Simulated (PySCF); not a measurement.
# CF3CH2CN: geometry, NMR shifts, spin-spin couplings, electronic excitations and core binding energies, part 1 of 2

Wanted: the NMR shifts, spin-spin couplings, electronic excitations and core binding energies of CF3CH2CN (`N#CCC(F)(F)F`), by calculation.

The runs use PySCF 2.14.0, with density-fitted response routines of our own; the level of theory stands in each step. All values are computed, except where a source is named. Atoms count from 0, in the outputs and in this text.

**The experiment to reproduce.**

From G. Saielli, R. Bini, A. Bagno, Computational 19F NMR. 2. Organic compounds, RSC Adv. 2014, ESI (exp. from Berger-Braun-Kalinowski 1994 and Everett 1995): 19F shift of F4, F5, F6 against CFCl3 (phase not stated) -66.8 ppm.

The results are compared with them further down.

## Step 1: The molecule as given

9 atoms, charge 0, multiplicity 1; geometry from: GFN2-xTB.

Bonds of the start (Å): N0–C1 1.14, C1–C2 1.45, C2–C3 1.53, C3–F4 1.34, C3–F5 1.34, C3–F6 1.34, C2–H7 1.09, C2–H8 1.09.

## Step 2: Optimising the geometry at PBE0-D3(BJ)/def2-SVP

Job settings and geometry (Å):

```
{"job": {"xc": "PBE0", "basis": "def2-SVP", "d3": "d3bj", "grid": 1, "kind": "geom"}, "charge": 0, "multiplicity": 1}
N      2.614661     0.099760    -0.004362
C      1.502474     0.348893    -0.030283
C      0.091891     0.667081    -0.065744
C     -0.754659    -0.596238     0.050658
F     -0.546099    -1.243794     1.200231
F     -2.061611    -0.296970     0.006701
F     -0.523132    -1.460836    -0.940834
H     -0.158879     1.327399     0.769808
H     -0.151084     1.160699    -1.011353
```

The log of the run:

```text
step   0  E = -468.96357253  max force = 0.039771
step   1  E = -468.96300165  max force = 0.016257
step   2  E = -468.96463588  max force = 0.006518
step   3  E = -468.96502509  max force = 0.001889
step   4  E = -468.96505748  max force = 0.001029
step   5  E = -468.96507404  max force = 0.000800
step   6  E = -468.96508347  max force = 0.001300
step   7  E = -468.96508877  max force = 0.000825
step   8  E = -468.96509189  max force = 0.000461
step   9  E = -468.96509367  max force = 0.000381
optimisation converged
```

It took 37 s on 1 thread, shared host.

Relaxation path: (the energy doesn't fall at every step)

```
step  energy from step 0 (eV)  largest force component (eV/Å)
   0                   0.0000                          2.0451
   1                   0.0155                          0.8360
   2                  -0.0289                          0.3352
   3                  -0.0395                          0.0971
   4                  -0.0404                          0.0529
   5                  -0.0409                          0.0411
   6                  -0.0411                          0.0668
   7                  -0.0413                          0.0424
   8                  -0.0413                          0.0237
   9                  -0.0414                          0.0196
```

Close pairs (by a distance rule), those that changed most:

```
 bond  before (Å)  after (Å)  change (Å)
N0–C1       1.140      1.156      +0.016
C3–F5       1.341      1.333      -0.008
C1–C2       1.446      1.454      +0.008
C3–F4       1.336      1.329      -0.007
C2–H8       1.094      1.100      +0.006
C2–H7       1.094      1.100      +0.006
C3–F6       1.336      1.330      -0.006
C2–C3       1.525      1.519      -0.006
```

The end geometry stands in the next job.

```
                         at the end point                value
  point group (found at 0.08 Å tolerance)                   Cs
rotational constants (GHz, main isotopes)  5.268, 1.780, 1.752
                        dipole moment (D)                 3.18
```

## Step 3: Shielding tensors: PBE0/pcSseg-1

Job settings and geometry (Å):

```
{"job": {"kind": "nmr", "xc": "PBE0", "basis": "pcSseg-1"}, "charge": 0, "multiplicity": 1}
N      2.559038    -0.205521     0.685122
C      1.467340     0.129639     0.507747
C      0.094512     0.561706     0.298802
C     -0.746843    -0.453827    -0.455880
F     -0.811660    -1.610420     0.195519
F     -1.987071     0.015231    -0.593426
F     -0.253988    -0.686531    -1.668959
H     -0.387154     0.747933     1.270498
H      0.082452     1.504090    -0.269190
```

Level: GIAO PBE0/pcSseg-1 NMR shielding, non-relativistic, gas phase.

The log of the run:

```text
coarse grid: 8824 points
cycle   1  E = -469.0513008166  dE =  1.156e+00  |g| = 9.517e-01  |ddm| = 2.719e+00
cycle   2  E = -468.7045639064  dE =  3.467e-01  |g| = 1.685e+00  |ddm| = 1.510e+00
cycle   3  E = -469.1996005479  dE = -4.950e-01  |g| = 2.934e-01  |ddm| = 1.104e+00
cycle   4  E = -469.2161412335  dE = -1.654e-02  |g| = 7.909e-02  |ddm| = 2.019e-01
cycle   5  E = -469.2173782384  dE = -1.237e-03  |g| = 1.634e-02  |ddm| = 6.120e-02
cycle   6  E = -469.2174309833  dE = -5.274e-05  |g| = 2.235e-03  |ddm| = 1.207e-02
cycle   7  E = -469.2174319857  dE = -1.002e-06  |g| = 5.428e-04  |ddm| = 1.810e-03
final grid: 90176 points
cycle   8  E = -469.2761903423  dE = -3.466e-05  |g| = 5.590e-03  |ddm| = 1.909e-02
cycle   9  E = -469.2761876503  dE =  2.692e-06  |g| = 7.225e-03  |ddm| = 7.757e-03
cycle  10  E = -469.2761966574  dE = -9.007e-06  |g| = 8.126e-04  |ddm| = 3.854e-03
cycle  11  E = -469.2761967413  dE = -8.393e-08  |g| = 4.451e-04  |ddm| = 7.835e-04
cycle  12  E = -469.2761967768  dE = -3.554e-08  |g| = 1.700e-04  |ddm| = 3.418e-04
cycle  13  E = -469.2761967827  dE = -5.921e-09  |g| = 2.250e-05  |ddm| = 1.001e-04
cycle  14  E = -469.2761967829  dE = -1.045e-10  |g| = 4.671e-06  |ddm| = 1.694e-05
converged SCF energy = -469.2761967829

GIAO shielding tensors (ppm)
atom      isotropic    diamagn.    paramagn.     s11        s22        s33       span
  0 N      -51.846     338.038    -389.883   -239.001   -221.179    304.643    543.644
  1 C       68.100     260.048    -191.948    -43.593    -43.393    291.287    334.881
  2 C      158.637     249.804     -91.166    142.951    153.013    179.948     36.997
  3 C       56.921     239.263    -182.342     52.961     57.756     60.047      7.086
  4 F      254.445     472.946    -218.500    175.287    255.607    332.442    157.156
  5 F      252.929     471.591    -218.662    174.207    247.968    336.613    162.406
  6 F      254.113     472.932    -218.820    174.660    254.790    332.888    158.229
  7 H       28.530      27.601       0.929     24.278     27.949     33.362      9.084
  8 H       28.540      27.570       0.971     24.302     27.935     33.384      9.082
```

Run time: 12 s. Hardware: 1 thread, shared host.

Shifts follow as δ = σ(reference) − σ, with reference shieldings (ppm) from runs at the same level and on the same kind of geometry: 1H TMS 31.27, 13C TMS 184.4, 19F CFCl3 177.2, 15N NH3 265.7. The references are single molecules in the gas phase, so shifts against H2O, NH3, PH3, H3PO4 or CFCl3 are not on the usual liquid scales and can be off by tens of ppm. Atoms listed in one row are averaged.

```
     atoms                            environment  σ (ppm)  δ (ppm)  δ scaled to CDCl3  measured
        C3                             CF3 carbon     56.9    127.5              123.3         –
        C1                         nitrile carbon     68.1    116.3              112.4         –
        C2                 sp3 CH2 α to a nitrile    158.6     25.8               24.5         –
    H7, H8  hydrogen on an sp3 CH2 α to a nitrile    28.53     2.73               2.81         –
        N0                       nitrile nitrogen    -51.8    317.5                  –         –
F4, F5, F6                fluorine of a CF3 group    253.8    -76.6                  –     -66.8
```

The scaled column applies a straight-line fit of computed shieldings to shifts measured in CDCl3, and one for carbons that bear F (root-mean-square error 0.21 ppm for H, 2.0 ppm for C).

Sources of the measured values: G. Saielli, R. Bini, A. Bagno, Computational 19F NMR. 2. Organic compounds, RSC Adv. 2014, ESI (exp. from Berger-Braun-Kalinowski 1994 and Everett 1995), against CFCl3.

Charges from the same density, by scheme (e):

```
     atoms  Mulliken    IAO  Hirshfeld  ESP fit
        N0     -0.22  -0.21      -0.20    -0.44
        C1      0.06   0.13       0.08     0.46
        C2     -0.27  -0.34      -0.06    -0.58
        C3      0.79   0.83       0.27     0.67
F4, F5, F6     -0.25  -0.27      -0.08    -0.19
```

Mayer bond orders: N0–C1 3.05, C1–C2 0.98, C2–C3 1.00, C3–F4 1.03, C3–F5 1.01, C3–F6 1.03.

## Step 4: Indirect couplings: B3LYP/pcJ-1

The job, as its differences from that of step 3:

```diff
@@ -1,2 +1,2 @@
-{"job": {"kind": "nmr", "xc": "PBE0", "basis": "pcSseg-1"}, "charge": 0, "multiplicity": 1}
+{"job": {"kind": "j", "xc": "B3LYP", "basis": "pcJ-1"}, "charge": 0, "multiplicity": 1}
 N      2.559038    -0.205521     0.685122
```

Level: B3LYP/pcJ-1 indirect spin-spin coupling, non-relativistic, gas phase.

The log of the run:

```text
coarse grid: 8824 points
cycle   1  E = -469.5623969994  dE =  1.103e+00  |g| = 1.007e+00  |ddm| = 2.686e+00
cycle   2  E = -469.1125156794  dE =  4.499e-01  |g| = 1.890e+00  |ddm| = 1.623e+00
cycle   3  E = -469.7163402921  dE = -6.038e-01  |g| = 3.386e-01  |ddm| = 1.210e+00
cycle   4  E = -469.7375702520  dE = -2.123e-02  |g| = 1.023e-01  |ddm| = 2.333e-01
cycle   5  E = -469.7396035591  dE = -2.033e-03  |g| = 2.224e-02  |ddm| = 7.676e-02
cycle   6  E = -469.7397032669  dE = -9.971e-05  |g| = 2.764e-03  |ddm| = 1.570e-02
cycle   7  E = -469.7397046670  dE = -1.400e-06  |g| = 7.738e-04  |ddm| = 2.185e-03
final grid: 90176 points
cycle   8  E = -469.8001232542  dE = -1.634e-04  |g| = 6.226e-03  |ddm| = 1.500e-02
cycle   9  E = -469.8001172570  dE =  5.997e-06  |g| = 8.613e-03  |ddm| = 7.324e-03
cycle  10  E = -469.8001284667  dE = -1.121e-05  |g| = 1.510e-03  |ddm| = 4.595e-03
cycle  11  E = -469.8001286145  dE = -1.478e-07  |g| = 1.245e-03  |ddm| = 1.597e-03
cycle  12  E = -469.8001289235  dE = -3.091e-07  |g| = 1.891e-04  |ddm| = 7.413e-04
cycle  13  E = -469.8001289309  dE = -7.313e-09  |g| = 1.532e-05  |ddm| = 1.126e-04
cycle  14  E = -469.8001289309  dE = -3.865e-11  |g| = 7.082e-06  |ddm| = 1.458e-05
converged SCF energy = -469.8001289309

Indirect spin-spin couplings (Hz)
  i      j    bonds     total        FC       PSO       DSO        SD
  0 N    1 C    1    -19.084   -11.494    -0.563    -0.008    -7.019
  0 N    2 C    2      3.374     3.059     0.349     0.060    -0.094
  0 N    3 C    3     -0.938    -0.836    -0.024     0.014    -0.093
  0 N    5 F    4      0.547     0.304    -0.117     0.149     0.210
  0 N    7 H    3     -1.616    -1.438    -0.399     0.187     0.033
  0 N    8 H    3     -1.625    -1.443    -0.406     0.189     0.035
  1 C    2 C    1     73.007    73.912    -1.657     0.282     0.470
  1 C    3 C    2     -3.452    -3.334    -0.106     0.127    -0.139
  1 C    4 F    3     -1.005    -1.020    -0.215     0.161     0.069
  1 C    5 F    3     12.116    11.762     0.604    -0.277     0.027
  1 C    6 F    3     -1.059    -1.084    -0.198     0.157     0.065
  1 C    7 H    2    -10.461   -10.607    -0.030     0.038     0.138
  1 C    8 H    2    -10.419   -10.567    -0.028     0.035     0.141
  2 C    3 C    1     69.314    69.145    -1.340     0.419     1.090
  2 C    4 F    2     34.777    37.772    -4.101     0.040     1.066
  2 C    5 F    2     48.290    52.208    -4.320     0.066     0.336
  2 C    6 F    2     34.917    37.909    -4.098     0.041     1.065
  2 C    7 H    1    142.680   141.014     0.496     1.048     0.123
  2 C    8 H    1    142.821   141.157     0.494     1.047     0.124
  3 C    4 F    1   -349.262  -321.573   -37.468     1.429     8.349
  3 C    5 F    1   -341.298  -315.819   -35.684     1.412     8.794
  3 C    6 F    1   -349.436  -321.950   -37.320     1.429     8.404
  3 C    7 H    2     -7.815    -7.922    -0.331     0.364     0.075
  3 C    8 H    2     -7.817    -7.924    -0.330     0.363     0.075
  4 F    5 F    2     60.192    36.588   -24.760    -0.490    48.854
  4 F    6 F    2     48.970    36.959   -34.561    -0.450    47.022
  4 F    7 H    3      0.923     0.705     0.545     0.049    -0.376
  4 F    8 H    3     24.538    25.396     1.327    -2.151    -0.034
  5 F    6 F    2     59.838    35.693   -24.309    -0.491    48.945
  5 F    7 H    3      0.497     0.848     0.067     0.191    -0.609
  5 F    8 H    3      0.248     0.583     0.092     0.169    -0.597
  6 F    7 H    3     24.664    25.517     1.331    -2.148    -0.036
  6 F    8 H    3      1.062     0.861     0.523     0.067    -0.390
  7 H    8 H    2    -19.075   -19.542     1.914    -1.723     0.277
```

Run time: 57 s. Hardware: 1 thread, shared host.

A choice of the couplings up to four bonds, sorted by the number of bonds, with means over like pairs; isotopes 13C, 19F, 1H, 15N:

```
 pair  bonds  J (Hz)  Fermi contact (Hz)
C3–F4      1  -346.7              -319.8
C2–H7      1   142.8               141.1
C1–C2      1    73.0                73.9
C2–C3      1    69.3                69.1
N0–C1      1   -19.1               -11.5
F4–F5      2    56.3                36.4
C2–F4      2    39.3                42.6
H7–H8      2   -19.1               -19.5
C1–H7      2   -10.4               -10.6
C3–H7      2    -7.8                -7.9
C1–C3      2    -3.5                -3.3
N0–C2      2     3.4                 3.1
F4–H7      3     8.7                 9.0
C1–F4      3     3.4                 3.2
N0–H7      3    -1.6                -1.4
```

Quadrupole couplings from the field gradients of the same density:

```
atom  isotope  eQq/h (MHz)     η
  N0      14N       -4.697  0.09
```

Shifts (PBE0/pcSseg-1, scaled to CDCl3) and these couplings together give the proton spectrum at 300 MHz below. H–H couplings in it are scaled by factors fitted to measured ones, so they differ from the table.

1H NMR δ 2.81 (q, J = 8.7 Hz, 2H). The letters are first-order; like nuclei with unlike couplings give more lines.

## Step 5: Excited states and response: wB97X-D/def2-SVPD

The job, as its differences from that of step 4:

```diff
@@ -1,2 +1,2 @@
-{"job": {"kind": "j", "xc": "B3LYP", "basis": "pcJ-1"}, "charge": 0, "multiplicity": 1}
+{"job": {"kind": "uv", "xc": "wB97X-D", "basis": "def2-SVPD", "ip": true}, "charge": 0, "multiplicity": 1}
 N      2.559038    -0.205521     0.685122
```

Method: TDDFT wB97X-D/def2-SVPD, vertical, gas phase, core orbitals frozen in the response.

The log of the run:

```text
coarse grid: 8824 points
cycle   1  E = -469.0430604346  dE =  1.233e+00  |g| = 1.029e+00  |ddm| = 3.669e+00
cycle   2  E = -468.8988309407  dE =  1.442e-01  |g| = 1.406e+00  |ddm| = 2.113e+00
cycle   3  E = -469.2554589758  dE = -3.566e-01  |g| = 1.599e-01  |ddm| = 1.339e+00
cycle   4  E = -469.2598519438  dE = -4.393e-03  |g| = 7.139e-02  |ddm| = 1.984e-01
cycle   5  E = -469.2608792682  dE = -1.027e-03  |g| = 1.256e-02  |ddm| = 9.620e-02
cycle   6  E = -469.2609101677  dE = -3.090e-05  |g| = 2.388e-03  |ddm| = 1.782e-02
cycle   7  E = -469.2609118642  dE = -1.696e-06  |g| = 5.075e-04  |ddm| = 7.247e-03
final grid: 90176 points
cycle   8  E = -469.3208026977  dE = -1.167e-04  |g| = 8.350e-03  |ddm| = 1.355e-01
cycle   9  E = -469.3208024013  dE =  2.965e-07  |g| = 9.135e-03  |ddm| = 2.025e-02
cycle  10  E = -469.3208155847  dE = -1.318e-05  |g| = 1.407e-03  |ddm| = 7.538e-03
cycle  11  E = -469.3208158996  dE = -3.150e-07  |g| = 6.543e-04  |ddm| = 1.955e-03
cycle  12  E = -469.3208159913  dE = -9.166e-08  |g| = 2.021e-04  |ddm| = 1.024e-03
cycle  13  E = -469.3208159992  dE = -7.887e-09  |g| = 1.856e-05  |ddm| = 2.258e-04
cycle  14  E = -469.3208159993  dE = -1.498e-10  |g| = 5.449e-06  |ddm| = 6.368e-05
converged SCF energy = -469.3208159993

Static polarisability (au): isotropic 42.292, principal 36.158 37.453 53.264

Singlet excitations
state   eV       nm        f      main configurations
  1   7.6089    162.9   0.00014   H->L 0.52, H->L+2 0.29, H-1->L+1 0.14
  2   8.0394    154.2   0.00313   H->L+1 0.43, H-1->L 0.34, H-1->L+2 0.17
  3   8.1214    152.7   0.00101   H-1->L+1 0.77, H->L 0.10
  4   9.2116    134.6   0.01415   H-2->L 0.63, H-2->L+2 0.33
  5   9.4884    130.7   0.01312   H-2->L+1 0.90
  6   9.5868    129.3   0.01754   H->L+2 0.55, H->L 0.28
  7   9.6622    128.3   0.03451   H-1->L+2 0.48, H-1->L 0.37
  8  10.7227    115.6   0.11314   H-2->L+2 0.52, H-2->L 0.23, H-2->L+4 0.08
  9  10.8777    114.0   0.44638   H->L+1 0.25, H-3->L 0.23, H-1->L 0.15
 10  11.2955    109.8   0.05600   H-3->L 0.32, H->L+5 0.23, H->L+6 0.15

Triplet excitations (Tamm-Dancoff, eV): 6.3289 6.9613 7.0086 7.7488
Vertical ionisation energy (delta-SCF) = 12.8001 eV
```

Run time: 1.8 min. Hardware: 1 thread, shared host.

Frontier orbitals and where they lie:

```
orbital      eV                      atoms
 HOMO−3  -14.27  F4 22 %, F6 22 %, C2 19 %
 HOMO−2  -12.93           N0 80 %, C1 17 %
 HOMO−1  -12.11   N0 46 %, C1 35 %, C2 8 %
   HOMO  -12.07   N0 48 %, C1 37 %, C2 8 %
   LUMO    1.61  C1 23 %, N0 20 %, C2 20 %
 LUMO+1    2.08  N0 35 %, C1 30 %, C2 16 %
 LUMO+2    2.16  C1 32 %, N0 21 %, C2 16 %
```

With each of the 10 states as a Gaussian band of 0.4 eV half-width at 1/e, the curve within the window shown has maxima at 130 nm (ε 2,800), 114 nm (ε 23,000) L/(mol cm). Beyond the last state computed it falls off for lack of states. The curve at chosen wavelengths:

nm, ε (L/mol/cm) and a bar:
```
      107       2053 ###
      110       9530 #############
      113      21192 #############################
      115      22108 ##############################
      118      11459 ################
      121       2950 ####
      124       1358 ##
      126       1944 ###
      129       2773 ####
      132       2438 ###
      135       1484 ##
      137        917 #
      140        366 
      143        126 
      146         77 
      148         96 
      151        145 
      154        168 
      157        146 
      159        115 
      162         67 
      165         33 
      168         14 
      170          8 
      173          3 
      176          1
```

Further results of this job:

```
           property  computed
  dipole moment (D)      3.33
polarisability (Å³)      6.27
 HOMO–LUMO gap (eV)     13.67
      −ε(HOMO) (eV)     12.07
```

## Step 6: NMR shieldings: wB97X-D/pcSseg-2

The job, as its differences from that of step 5:

```diff
@@ -1,2 +1,2 @@
-{"job": {"kind": "uv", "xc": "wB97X-D", "basis": "def2-SVPD", "ip": true}, "charge": 0, "multiplicity": 1}
+{"job": {"kind": "nmr", "xc": "wB97X-D", "basis": "pcSseg-2", "pop": false}, "charge": 0, "multiplicity": 1}
 N      2.559038    -0.205521     0.685122
```

Level: GIAO wB97X-D/pcSseg-2 NMR shielding, non-relativistic, gas phase.

The log of the run:

```text
coarse grid: 8824 points
cycle   1  E = -469.6114870706  dE =  1.284e+00  |g| = 1.113e+00  |ddm| = 2.169e+00
cycle   2  E = -469.4379401909  dE =  1.735e-01  |g| = 1.550e+00  |ddm| = 1.216e+00
cycle   3  E = -469.8379588524  dE = -4.000e-01  |g| = 1.653e-01  |ddm| = 7.653e-01
cycle   4  E = -469.8420975773  dE = -4.139e-03  |g| = 8.255e-02  |ddm| = 1.118e-01
cycle   5  E = -469.8434227019  dE = -1.325e-03  |g| = 1.248e-02  |ddm| = 5.271e-02
cycle   6  E = -469.8434499247  dE = -2.722e-05  |g| = 2.749e-03  |ddm| = 9.027e-03
cycle   7  E = -469.8434518349  dE = -1.910e-06  |g| = 6.151e-04  |ddm| = 3.331e-03
final grid: 90176 points
cycle   8  E = -469.8469487144  dE = -2.409e-04  |g| = 1.209e-02  |ddm| = 5.917e-02
cycle   9  E = -469.8469493926  dE = -6.782e-07  |g| = 1.228e-02  |ddm| = 1.031e-02
cycle  10  E = -469.8469691604  dE = -1.977e-05  |g| = 1.418e-03  |ddm| = 4.948e-03
cycle  11  E = -469.8469694211  dE = -2.607e-07  |g| = 8.831e-04  |ddm| = 1.159e-03
cycle  12  E = -469.8469695703  dE = -1.492e-07  |g| = 2.824e-04  |ddm| = 5.548e-04
cycle  13  E = -469.8469695857  dE = -1.546e-08  |g| = 2.457e-05  |ddm| = 1.792e-04
cycle  14  E = -469.8469695860  dE = -2.999e-10  |g| = 7.249e-06  |ddm| = 5.410e-05
converged SCF energy = -469.8469695860

GIAO shielding tensors (ppm)
atom      isotropic    diamagn.    paramagn.     s11        s22        s33       span
  0 N      -52.227     331.942    -384.169   -240.199   -221.300    304.818    545.017
  1 C       63.943     264.167    -200.224    -50.234    -49.711    291.776    342.010
  2 C      157.271     244.877     -87.606    141.105    151.883    178.826     37.721
  3 C       52.014     239.398    -187.384     47.573     52.900     55.569      7.996
  4 F      256.808     467.837    -211.029    174.715    258.952    336.756    162.041
  5 F      254.340     467.021    -212.681    172.368    251.975    338.678    166.310
  6 F      256.572     467.790    -211.218    174.208    258.184    337.324    163.116
  7 H       28.550      28.514       0.036     24.345     28.091     33.213      8.868
  8 H       28.560      28.488       0.072     24.367     28.077     33.236      8.869
```

It took 46 s on 1 thread, shared host.

Key values: δ C3 132.4, C1 120.5, C2 27.1, N0 312.3, H7 2.80 ppm (means over like atoms).

(Continued in part 2 of 2.)
